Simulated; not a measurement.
# Mg: a listed cell, distorted in several ways, part 2 of 2

A set of self-consistent runs on Mg under random distortions, further strains and shifts, distortions that keep the symmetry, to map its energy surface near the listed cell.

DFT PBE, scalar-relativistic, plane waves, PAW. Earlier steps stand in the parts before.

### Step 6. A random distortion, cell strained

What differs from the listed cell: strain xx, yy, zz, yz, xz, xy = +4.1, +4.5, +4.0, +0.2, -0.5, +0.3 %.

File input.yaml:

```yaml
crystal:
  lattice:
    - [-0.0055657549, 2.3499155725, 2.3393002416]
    - [2.324690135, 0.0100093818, 2.323725105]
    - [2.3415669402, 2.351217241, -0.0068674234]
  atoms:
    - { symbol: Mg, position: [0.0, 0.0, 0.0] }
basis:
  ecutwfc: 420
kpoints:
  mp_grid: { grid: [14, 14, 14] }
hamiltonian:
  xc: pbe
scf:
  occupations: { method: gaussian, width: 0.1 }
output:
  forces: true
  stress: true
  eigenvalues: true
  populations: true
```

Started as:

```console
dft run input.yaml --threads 1 --pin off --max-ram 1331MiB --backend cpu --events-out ev --progress --plain --runs-dir out
```

Standard output:

```text
Warning: RAYON_NUM_THREADS=1 ignored (pool sized by the plan → 1); use --threads N
[... 8 set-up lines as earlier in the session ...]
Crystal: 1 atoms, lattice volume = 25.586 Å³
Basis set: ecut = 420 eV, 531 PW (Γ), exchange–correlation on 48×48×48 points (8 copies of the dense FFT grid, shifted against one another)
Bands: 9, of which v1, the nominal top of the filled ones, is band 5 counted from 1 (4 counted from 0)
Symmetry: 2 space group operations
Space group: P-1 (ITA 2), of the structure as read, at distance tolerance 2.9e-5 Å
k-points: 1376 of 2744
[... 6 set-up lines as earlier in the session ...]
SCF iter   1: F=—  HF=-1923.771297 eV  |F-HF|=—  |Δ(HF+E_count)|=         —  Δρ=6.07e-4  dr2=8.15e-5  ethr=1.77e-3  ⟨swp⟩=5.5  Hψ=86588  notcnv=0
preconditioner: auto → none  [metal: Δε(μ)=0.026 eV  Ē_g=9.230 eV  σ=0.100 eV  W_gap=0.15  n_scr=6 (ndim 8)  ℏωp=10.4 eV  f_vac=0.000  D(μ)=0.24/eV (n_scr^D=0)  sad-step TF]
SCF iter   2: F=—  HF=-1923.771406 eV  |F-HF|=—  |Δ(HF+E_count)|=   1.09e-4  Δρ=3.99e-4  dr2=3.53e-5  ethr=8.15e-7  ⟨swp⟩=2.5  Hψ=30418  notcnv=0
SCF iter   3: F=—  HF=-1923.771415 eV  |F-HF|=—  |Δ(HF+E_count)|=   8.53e-6  Δρ=1.04e-4  dr2=2.60e-6  ethr=3.53e-7  ⟨swp⟩=1.1  Hψ=12641  notcnv=0
SCF iter   4: F=—  HF=-1923.771415 eV  |F-HF|=—  |Δ(HF+E_count)|=   2.25e-7  Δρ=3.23e-5  dr2=8.50e-8  ethr=2.60e-8  ⟨swp⟩=2.0  Hψ=14491  notcnv=0
iter 5 did not close the SCF: its close was put off for the readings that it lacked (scf_convergence_deferred on its scf_iter line)
SCF iter   5: F=-1923.771415 eV  HF=-1923.771415 eV  |F-HF|=4.94e-9  |Δ(HF+E_count)|=   1.11e-7  Δρ=5.49e-6  dr2=2.82e-9  ethr=8.50e-10  ⟨swp⟩=2.0  Hψ=18517  notcnv=0
SCF iter   6: F=-1923.771415 eV  HF=-1923.771415 eV  |F-HF|=1.64e-10  |Δ(HF+E_count)|=   2.76e-9  Δρ=9.28e-7  dr2=8.24e-11  ethr=2.82e-11  ⟨swp⟩=1.2  Hψ=37462  notcnv=0
SCF 1 converged in 6 iterations: F = -1923.771415 eV  dr2 = 8.24e-11
SCF converged after 6 iterations
Free energy (F): -1923.771415 eV
Harris-Foulkes:  -1923.771415 eV  (|F-HF|=1.64e-10)
Internal energy: -1923.770229 eV  (E = F + TS)
E sigma→0 (E₀):  -1923.770822 eV
Entropy (-TS):   -0.001186 eV (-1.186 meV/atom)
Fermi energy:    4.790096 eV
--- Per-component energies (eV) ---
  E_band       = -366.828480
  E_kinetic    = 74.156108
  E_local      = -1662.619797  (includes V_loc(G=0)·N_el)
  E_nonlocal   = 95.769253
  E_hartree    = 595.426818
  E_xc         = -27.982335
  E_vxc        = -36.079391  (∫ρ·V_xc dr)
  E_paw        = -292.814871  (= ΣΔE_a)
  E_vpaw       = -28.907949  (= ΣTr[D̂ρ^β])
  E_aug_tail   = -0.000002  (compensation charges beyond the density's cutoff)
  E_ewald      = -705.705403
  E_smearing   = -0.001186  (= −TS)
  E_closure    = -0.000000  (closes the sum)
  Σ components = -1923.771415   (vs F -1923.771415, Δ=0.00e0)
--- Forces (eV/Å), atoms counted from 1 ---
  atom   1  Mg     0.00000000     0.00000000     0.00000000
  max |Σ_I F_I| component: 0.00e0 eV/Å
--- Stress (GPa, compression-positive) ---
       -2.815580      -0.164446       0.341104
       -0.164446      -2.977436      -0.125313
        0.341104      -0.125313      -2.800167
  P = ⅓ Tr σ = -2.8644 GPa (-28.644 kbar)
--- Band table (eV; the first three rows and the last of 1376) ---
  k-point 0: bands = ["-71.3503", "-38.0948", "-38.0942", "-38.0934", "-1.6770", "16.3683", "16.4275", "16.6357", "17.7514"]
  k-point 1: bands = ["-71.3502", "-38.0957", "-38.0944", "-38.0936", "-1.5720", "14.7245", "16.1183", "16.3219", "18.0524"]
  k-point 2: bands = ["-71.3500", "-38.0984", "-38.0949", "-38.0940", "-1.2575", "12.5081", "15.6650", "15.8652", "17.8390"]
  k-point 1375: bands = ["-71.3487", "-38.1146", "-38.0977", "-38.0968", "3.2741", "3.5045", "15.4226", "15.5216", "15.8337"]
--- Löwdin populations: 1 site ---
  site symbol       q [e]
     0     Mg      9.4944
  spilling = 0.050564 (of n_electrons = 10.000000)
```

Run time: 39 s. Hardware: 1 thread of an x86-64 CPU, shared host; peak memory 0.59 GiB.

By site:

```csv
atom,Löwdin electrons
Mg1,9.49
```

The Löwdin counts miss 0.51 of the 10 electrons, which the atomic orbitals do not span, so they are no charges.

### Step 7. A change within the space group

The change: strain xx, yy, zz, yz, xz, xy = +2.0, +2.0, +2.0, +0.0, +0.0, +0.0 %.

File input.yaml:

```yaml
crystal:
  lattice:
    - [0.0, 2.2888269242, 2.2888269242]
    - [2.2888269242, 0.0, 2.2888269242]
    - [2.2888269242, 2.2888269242, 0.0]
  atoms:
    - { symbol: Mg, position: [0.0, 0.0, 0.0] }
basis:
  ecutwfc: 420
kpoints:
  mp_grid: { grid: [16, 16, 16] }
hamiltonian:
  xc: pbe
scf:
  occupations: { method: gaussian, width: 0.1 }
output:
  forces: true
  stress: true
  eigenvalues: true
  populations: true
  write_density: true
  write_potential: true
  elf: true
  volumetric_format: npy
```

Started as:

```console
dft run input.yaml --threads 1 --pin off --max-ram 1331MiB --backend cpu --events-out ev --progress --plain --runs-dir out
```

Standard output:

```text
Warning: RAYON_NUM_THREADS=1 ignored (pool sized by the plan → 1); use --threads N
[... 8 set-up lines as earlier in the session ...]
Crystal: 1 atoms, lattice volume = 23.981 Å³
Basis set: ecut = 420 eV, 459 PW (Γ), exchange–correlation on 48×48×48 points (8 copies of the dense FFT grid, shifted against one another)
Bands: 9, of which v1, the nominal top of the filled ones, is band 5 counted from 1 (4 counted from 0)
[... 2 set-up lines as earlier in the session ...]
k-points: 145 of 4096
[... 6 set-up lines as earlier in the session ...]
SCF iter   1: F=—  HF=-1923.785927 eV  |F-HF|=—  |Δ(HF+E_count)|=         —  Δρ=4.92e-4  dr2=3.29e-5  ethr=1.77e-3  ⟨swp⟩=5.4  Hψ=9128  notcnv=0
preconditioner: auto → none  [metal: Δε(μ)=0.060 eV  Ē_g=9.620 eV  σ=0.100 eV  W_gap=0.31  n_scr=0 (ndim 8)  ℏωp=10.7 eV  f_vac=0.000  D(μ)=0.55/eV (n_scr^D=0)]
SCF iter   2: F=—  HF=-1923.786046 eV  |F-HF|=—  |Δ(HF+E_count)|=   1.19e-4  Δρ=2.93e-4  dr2=1.10e-5  ethr=3.29e-7  ⟨swp⟩=2.7  Hψ=3302  notcnv=0
SCF iter   3: F=—  HF=-1923.786054 eV  |F-HF|=—  |Δ(HF+E_count)|=   8.09e-6  Δρ=8.81e-5  dr2=1.20e-6  ethr=1.10e-7  ⟨swp⟩=2.2  Hψ=1892  notcnv=0
iter 4 did not close the SCF: its close was put off for the readings that it lacked (scf_convergence_deferred on its scf_iter line)
SCF iter   4: F=-1923.786055 eV  HF=-1923.786055 eV  |F-HF|=5.59e-8  |Δ(HF+E_count)|=   1.29e-6  Δρ=1.91e-5  dr2=2.79e-8  ethr=1.20e-8  ⟨swp⟩=1.9  Hψ=1447  notcnv=0
iter 5 did not close the SCF: its close was put off for the readings that it lacked (scf_convergence_deferred on its scf_iter line)
SCF iter   5: F=-1923.786055 eV  HF=-1923.786055 eV  |F-HF|=2.17e-9  |Δ(HF+E_count)|=   3.50e-8  Δρ=3.91e-6  dr2=1.31e-9  ethr=2.79e-10  ⟨swp⟩=2.0  Hψ=1880  notcnv=0
SCF iter   6: F=-1923.786055 eV  HF=-1923.786055 eV  |F-HF|=5.84e-11  |Δ(HF+E_count)|=   1.33e-9  Δρ=6.00e-7  dr2=3.62e-11  ethr=1.31e-11  ⟨swp⟩=4.9  Hψ=5583  notcnv=0
SCF 1 converged in 6 iterations: F = -1923.786055 eV  dr2 = 3.62e-11
SCF converged after 6 iterations
Free energy (F): -1923.786055 eV
Harris-Foulkes:  -1923.786055 eV  (|F-HF|=5.84e-11)
Internal energy: -1923.783319 eV  (E = F + TS)
E sigma→0 (E₀):  -1923.784687 eV
Entropy (-TS):   -0.002737 eV (-2.737 meV/atom)
Fermi energy:    5.280604 eV
--- Per-component energies (eV) ---
  E_band       = -361.304281
  E_kinetic    = 74.556625
  E_local      = -1637.520636  (includes V_loc(G=0)·N_el)
  E_nonlocal   = 95.737992
  E_hartree    = 585.447220
  E_xc         = -28.233867
  E_vxc        = -36.414705  (∫ρ·V_xc dr)
  E_paw        = -292.654652  (= ΣΔE_a)
  E_vpaw       = -28.557790  (= ΣTr[D̂ρ^β])
  E_aug_tail   = -0.000003  (compensation charges beyond the density's cutoff)
  E_ewald      = -721.115998
  E_smearing   = -0.002737  (= −TS)
  E_closure    = 0.000000  (closes the sum)
  Σ components = -1923.786055   (vs F -1923.786055, Δ=0.00e0)
--- Forces (eV/Å), atoms counted from 1 ---
  atom   1  Mg     0.00000000     0.00000000     0.00000000
  max |Σ_I F_I| component: 3.49e-32 eV/Å
--- Stress (GPa, compression-positive) ---
       -1.198765      -0.000000       0.000000
       -0.000000      -1.198765      -0.000000
        0.000000       0.000000      -1.198765
  P = ⅓ Tr σ = -1.1988 GPa (-11.988 kbar)
--- Band table (eV; the first three rows and the last of 145) ---
  k-point 0: bands = ["-70.7598", "-37.5001", "-37.5001", "-37.5001", "-1.4474", "17.3619", "17.3619", "17.3619", "19.0913"]
  k-point 1: bands = ["-70.7597", "-37.5011", "-37.5002", "-37.5002", "-1.3627", "15.9777", "17.1422", "17.1422", "19.1824"]
  k-point 2: bands = ["-70.7594", "-37.5040", "-37.5007", "-37.5007", "-1.1093", "13.9725", "16.7511", "16.7511", "18.9384"]
  k-point 144: bands = ["-70.7567", "-37.5179", "-37.5179", "-37.5104", "6.7121", "6.7121", "7.2634", "8.5845", "19.9074"]
--- Löwdin populations: 1 site ---
  site symbol       q [e]
     0     Mg      9.4794
  spilling = 0.052062 (of n_electrons = 10.000000)
```

It took 4.5 s on 1 thread of an x86-64 CPU, shared host; peak memory 0.31 GiB.

Per atom:

```csv
atom,Löwdin electrons
Mg1,9.48
```

The Löwdin counts miss 0.52 of the 10 electrons, which the atomic orbitals do not span, so they are no charges.

Axes a, b and c in the maps are those of this run's conventional cell (a, b, c = 4.578, 4.578, 4.578 Å).

Density in a lattice plane of the grid's cell (edges 4.58 and 4.58 Å, at 0.000 of the third edge), which holds Mg.

Ten even steps from ' ' (0.07 e/Å³) to '@' (31.42 e/Å³):
```
**++::                                      ::++
::..                                          ..
                                                
                                                
                                                
                                                
                                                
                      ..::..                    
                    ::++**++::                  
                    --##@@##--                  
                    ::++**++::                  
                      ..::..                    
                                                
                                                
                                                
                                                
                                                
::..                                          ..
**++::                                      ::++
@@##--                                      --##
```
Columns run along the first of these edges and rows up along the second, over one cell in 24 and 20 even steps from the bottom left corner. Atoms in the plane (fractional): Mg at (0.00, 0.00), Mg at (0.50, 0.50).

ELF in the same plane.

Values, 12 rows by 12 columns:
```
0.40 0.43 0.07 0.24 0.47 0.41 0.38 0.41 0.46 0.24 0.06 0.42
0.14 0.07 0.09 0.47 0.53 0.47 0.43 0.46 0.52 0.47 0.10 0.06
0.15 0.24 0.47 0.57 0.47 0.24 0.15 0.24 0.47 0.57 0.47 0.24
0.43 0.47 0.53 0.47 0.09 0.07 0.14 0.06 0.10 0.47 0.52 0.46
0.38 0.41 0.47 0.24 0.07 0.43 0.40 0.42 0.06 0.24 0.46 0.41
0.35 0.38 0.43 0.15 0.14 0.40 0.18 0.40 0.14 0.15 0.43 0.38
0.38 0.41 0.46 0.24 0.06 0.42 0.40 0.43 0.07 0.24 0.47 0.41
0.43 0.46 0.52 0.47 0.10 0.06 0.14 0.07 0.09 0.47 0.53 0.47
0.15 0.24 0.47 0.57 0.47 0.24 0.15 0.24 0.47 0.57 0.47 0.24
0.14 0.06 0.10 0.47 0.52 0.46 0.43 0.47 0.53 0.47 0.09 0.07
0.40 0.42 0.06 0.24 0.46 0.41 0.38 0.41 0.47 0.24 0.07 0.43
0.18 0.40 0.14 0.15 0.43 0.38 0.35 0.38 0.43 0.15 0.14 0.40
```
Columns run along the first of these edges and rows up along the second, over one cell in 12 and 12 even steps from the bottom left corner. Atoms in the plane (fractional): Mg at (0.00, 0.00), Mg at (0.50, 0.50).

Both are smooth fields of the valence electrons: close to the nuclei they are not physical.

Maxima of ELF outside the ion cores: 0.61 between the atoms, 2.0 Å from Mg; 0.57 on the Mg–Mg line, 1.6 Å from Mg.

### Step 8. Changing settings: occupations.method cold, scf.algorithm density_mixing

File input.yaml:

```yaml
crystal:
  lattice:
    - [0.0, 2.2888269242, 2.2888269242]
    - [2.2888269242, 0.0, 2.2888269242]
    - [2.2888269242, 2.2888269242, 0.0]
  atoms:
    - { symbol: Mg, position: [0.0, 0.0, 0.0] }
basis:
  ecutwfc: 420
kpoints:
  mp_grid: { grid: [16, 16, 16] }
hamiltonian:
  xc: pbe
scf:
  occupations: { method: cold, width: 0.1 }
  algorithm: density_mixing
output:
  forces: true
  eigenvalues: true
  stress: true
```

Started as:

```console
dft run input.yaml --threads 1 --pin off --max-ram 1331MiB --backend cpu --events-out ev --progress --plain --runs-dir out
```

Standard output:

```text
Warning: RAYON_NUM_THREADS=1 ignored (pool sized by the plan → 1); use --threads N
[... 8 set-up lines as earlier in the session ...]
Crystal: 1 atoms, lattice volume = 23.981 Å³
Basis set: ecut = 420 eV, 459 PW (Γ), exchange–correlation on 48×48×48 points (8 copies of the dense FFT grid, shifted against one another)
Bands: 9, of which v1, the nominal top of the filled ones, is band 5 counted from 1 (4 counted from 0)
[... 2 set-up lines as earlier in the session ...]
k-points: 145 of 4096
[... 6 set-up lines as earlier in the session ...]
SCF iter   1: F=—  HF=-1923.784480 eV  |F-HF|=—  |Δ(HF+E_count)|=         —  Δρ=4.96e-4  dr2=3.39e-5  ethr=1.77e-3  ⟨swp⟩=5.4  Hψ=9128  notcnv=0
preconditioner: auto → none  [metal: Δε(μ)=0.060 eV  Ē_g=9.620 eV  σ=0.100 eV  W_gap=0.43  n_scr=0 (ndim 8)  ℏωp=10.7 eV  f_vac=0.000  D(μ)=0.60/eV (n_scr^D=0)]
SCF iter   2: F=—  HF=-1923.784599 eV  |F-HF|=—  |Δ(HF+E_count)|=   1.19e-4  S|Δr|=    0.00e0  Δρ=2.95e-4  dr2=1.15e-5  ethr=3.39e-7  ⟨swp⟩=2.7  Hψ=3303  notcnv=0
SCF iter   3: F=—  HF=-1923.784607 eV  |F-HF|=—  |Δ(HF+E_count)|=   8.27e-6  S|Δr|=    0.00e0  Δρ=8.65e-5  dr2=1.19e-6  ethr=1.15e-7  ⟨swp⟩=2.2  Hψ=1891  notcnv=0
SCF iter   4: F=-1923.784608 eV  HF=-1923.784608 eV  |F-HF|=6.15e-8  |Δ(HF+E_count)|=   1.23e-6  S|Δr|=    0.00e0  Δρ=2.00e-5  dr2=3.09e-8  ethr=1.00e-9  ⟨swp⟩=3.2  Hψ=4732  notcnv=0
SCF 1 converged in 4 iterations: F = -1923.784608 eV  dr2 = 3.09e-8
SCF converged after 4 iterations
Stability not checked: this state was not tested for a lower state beside it, because cold or Methfessel-Paxton smearing, or corrected tetrahedra, fill the levels in a way that the test cannot read (fill_not_monotonic; see scf.lower_state_search)
Free energy (F): -1923.784608 eV
Harris-Foulkes:  -1923.784608 eV  (|F-HF|=6.15e-8)
Internal energy: -1923.784480 eV  (E = F + TS)
E sigma→0 (E₀):  -1923.784565 eV
Entropy (-TS):   -0.000128 eV (-0.128 meV/atom)
Fermi energy:    5.279704 eV
--- Per-component energies (eV) ---
  E_band       = -361.313180
  E_kinetic    = 74.554472
  E_local      = -1637.522832  (includes V_loc(G=0)·N_el)
  E_nonlocal   = 95.739056
  E_hartree    = 585.448585
  E_xc         = -28.233546
  E_vxc        = -36.414284  (∫ρ·V_xc dr)
  E_paw        = -292.654215  (= ΣΔE_a)
  E_vpaw       = -28.561120  (= ΣTr[D̂ρ^β])
  E_aug_tail   = -0.000003  (compensation charges beyond the density's cutoff)
  E_ewald      = -721.115998
  E_smearing   = -0.000128  (= −TS)
  E_closure    = -0.000000  (closes the sum)
  Σ components = -1923.784608   (vs F -1923.784608, Δ=0.00e0)
--- Forces (eV/Å), atoms counted from 1 ---
  atom   1  Mg    -0.00000000     0.00000000     0.00000000
  max |Σ_I F_I| component: 2.47e-31 eV/Å
--- Stress (GPa, compression-positive) ---
       -1.204977      -0.000000      -0.000000
       -0.000000      -1.204977      -0.000000
       -0.000000       0.000000      -1.204977
  P = ⅓ Tr σ = -1.2050 GPa (-12.050 kbar)
--- Band table (eV; the first three rows and the last of 145) ---
  k-point 0: bands = ["-70.7607", "-37.5011", "-37.5011", "-37.5011", "-1.4474", "17.3620", "17.3620", "17.3620", "19.0912"]
  k-point 1: bands = ["-70.7606", "-37.5021", "-37.5012", "-37.5012", "-1.3627", "15.9777", "17.1423", "17.1423", "19.1824"]
  k-point 2: bands = ["-70.7604", "-37.5050", "-37.5017", "-37.5017", "-1.1093", "13.9725", "16.7511", "16.7511", "18.9384"]
  k-point 144: bands = ["-70.7576", "-37.5189", "-37.5189", "-37.5114", "6.7121", "6.7121", "7.2633", "8.5845", "19.9074"]
```

It took 3.2 s on 1 thread of an x86-64 CPU, shared host; peak memory 0.31 GiB.

```csv
run,ending,energy change,pressure (GPa),gap (eV),force (eV/Å),cycles,time
step 7,converged,0,-1.2,0.00,0.00,6,4.5 s
variant,converged,+0.1 meV/atom (σ→0),-1.2,0.00,0.00,4,3.2 s
```

Changing the smearing and solver leaves the energy as it was (+0.1 meV/atom).

### Step 9. A change within a subgroup

What differs from the listed cell: strain xx, yy, zz, yz, xz, xy = -0.1, -0.1, -2.4, -2.0, -2.0, -0.3 %.

File input.yaml:

```yaml
crystal:
  lattice:
    - [-0.0515281178, 2.1963860195, 2.1463839958]
    - [2.1963860195, -0.0515281178, 2.1463839958]
    - [2.2346281418, 2.2346281418, -0.08977024]
  atoms:
    - { symbol: Mg, position: [0.0, 0.0, 0.0] }
basis:
  ecutwfc: 420
kpoints:
  mp_grid: { grid: [14, 14, 14] }
hamiltonian:
  xc: pbe
scf:
  occupations: { method: gaussian, width: 0.1 }
output:
  forces: true
  stress: true
  eigenvalues: true
```

Started as:

```console
dft run input.yaml --threads 1 --pin off --max-ram 1331MiB --backend cpu --events-out ev --progress --plain --runs-dir out
```

Standard output:

```text
Warning: RAYON_NUM_THREADS=1 ignored (pool sized by the plan → 1); use --threads N
[... 8 set-up lines as earlier in the session ...]
Crystal: 1 atoms, lattice volume = 21.996 Å³
Basis set: ecut = 420 eV, 431 PW (Γ), exchange–correlation on 48×48×48 points (8 copies of the dense FFT grid, shifted against one another)
Bands: 9, of which v1, the nominal top of the filled ones, is band 5 counted from 1 (4 counted from 0)
Symmetry: 4 space group operations
Space group: C2/m (ITA 12), of the structure as read, at distance tolerance 2.8e-5 Å
k-points: 744 of 2744
[... 6 set-up lines as earlier in the session ...]
SCF iter   1: F=—  HF=-1923.778505 eV  |F-HF|=—  |Δ(HF+E_count)|=         —  Δρ=4.54e-4  dr2=2.01e-5  ethr=1.77e-3  ⟨swp⟩=5.3  Hψ=46783  notcnv=0
preconditioner: auto → none  [metal: Δε(μ)=0.004 eV  Ē_g=10.163 eV  σ=0.100 eV  W_gap=0.02  n_scr=2 (ndim 8)  ℏωp=11.2 eV  f_vac=0.000  D(μ)=0.46/eV (n_scr^D=0)  sad-step TF]
SCF iter   2: F=—  HF=-1923.778618 eV  |F-HF|=—  |Δ(HF+E_count)|=   1.14e-4  Δρ=2.88e-4  dr2=8.78e-6  ethr=2.01e-7  ⟨swp⟩=2.8  Hψ=17067  notcnv=0
SCF iter   3: F=—  HF=-1923.778628 eV  |F-HF|=—  |Δ(HF+E_count)|=   9.71e-6  Δρ=1.10e-4  dr2=1.15e-6  ethr=8.78e-8  ⟨swp⟩=2.0  Hψ=9666  notcnv=0
SCF iter   4: F=—  HF=-1923.778627 eV  |F-HF|=—  |Δ(HF+E_count)|=   7.48e-7  Δρ=4.25e-5  dr2=2.32e-7  ethr=1.15e-8  ⟨swp⟩=2.0  Hψ=9727  notcnv=0
iter 5 did not close the SCF: its close was put off for the readings that it lacked (scf_convergence_deferred on its scf_iter line)
SCF iter   5: F=-1923.778627 eV  HF=-1923.778627 eV  |F-HF|=1.29e-8  |Δ(HF+E_count)|=   1.14e-7  Δρ=1.22e-5  dr2=2.42e-8  ethr=2.32e-9  ⟨swp⟩=2.4  Hψ=9660  notcnv=0
SCF iter   6: F=-1923.778627 eV  HF=-1923.778627 eV  |F-HF|=4.21e-10  |Δ(HF+E_count)|=   7.44e-9  Δρ=2.08e-6  dr2=6.41e-10  ethr=2.42e-10  ⟨swp⟩=1.8  Hψ=21496  notcnv=0
SCF 1 converged in 6 iterations: F = -1923.778627 eV  dr2 = 6.41e-10
SCF converged after 6 iterations
Free energy (F): -1923.778627 eV
Harris-Foulkes:  -1923.778627 eV  (|F-HF|=4.21e-10)
Internal energy: -1923.776304 eV  (E = F + TS)
E sigma→0 (E₀):  -1923.777466 eV
Entropy (-TS):   -0.002323 eV (-2.323 meV/atom)
Fermi energy:    5.996417 eV
--- Per-component energies (eV) ---
  E_band       = -353.462443
  E_kinetic    = 75.135831
  E_local      = -1604.046863  (includes V_loc(G=0)·N_el)
  E_nonlocal   = 95.746558
  E_hartree    = 572.318975
  E_xc         = -28.592241
  E_vxc        = -36.893683  (∫ρ·V_xc dr)
  E_paw        = -292.420347  (= ΣΔE_a)
  E_vpaw       = -28.041775  (= ΣTr[D̂ρ^β])
  E_aug_tail   = -0.000003  (compensation charges beyond the density's cutoff)
  E_ewald      = -741.918213
  E_smearing   = -0.002323  (= −TS)
  E_closure    = -0.000000  (closes the sum)
  Σ components = -1923.778627   (vs F -1923.778627, Δ=0.00e0)
--- Forces (eV/Å), atoms counted from 1 ---
  atom   1  Mg     0.00000000     0.00000000     0.00000000
  max |Σ_I F_I| component: 0.00e0 eV/Å
--- Stress (GPa, compression-positive) ---
        1.988564       0.171131       1.339970
        0.171131       1.988564       1.339970
        1.339971       1.339971       2.345082
  P = ⅓ Tr σ = 2.1074 GPa (21.074 kbar)
--- Band table (eV; the first three rows and the last of 744) ---
  k-point 0: bands = ["-69.9213", "-36.6594", "-36.6551", "-36.6515", "-1.1096", "17.8946", "18.4677", "19.4574", "19.7117"]
  k-point 1: bands = ["-69.9211", "-36.6609", "-36.6553", "-36.6519", "-0.9981", "16.1610", "18.2567", "19.1719", "20.6954"]
  k-point 2: bands = ["-69.9207", "-36.6653", "-36.6559", "-36.6528", "-0.6645", "13.8256", "17.8690", "18.7560", "20.6667"]
  k-point 743: bands = ["-69.9168", "-36.6951", "-36.6647", "-36.6638", "4.4732", "5.1338", "17.0423", "17.0763", "17.8170"]
```

Run time: 16 s. Hardware: 1 thread of an x86-64 CPU, shared host; peak memory 0.44 GiB.

### Step 10. All points side by side

What follows sums up all 2 parts.

```
step                                  case  energy (meV/atom)  pressure (GPa)  largest force (eV/Å)  gap on the mesh (eV)
   2       a change within the space group               +0.0            -2.6                  0.00                  0.00
   4  a distortion that keeps the symmetry              +16.9             5.1                  0.00                  0.00
   6    a random distortion, cell strained              -2.1*            -2.9                  0.00                  0.00
   7       a change within the space group              -16.0            -1.2                  0.00                  0.00
   9            a change within a subgroup              -8.8*             2.1                  0.00                  0.00
```

Energies are counted from step 2, with the smearing taken to zero; a star marks another k mesh, which can shift energies by itself, so starred rows don't rank against the others. A gap of 0.00 means none on the mesh at this level.

What this shows: With one atom in the cell, moving it shifts the whole crystal, so no force arises from that. The distorted cells of the listed formula and level show no gap on the mesh.
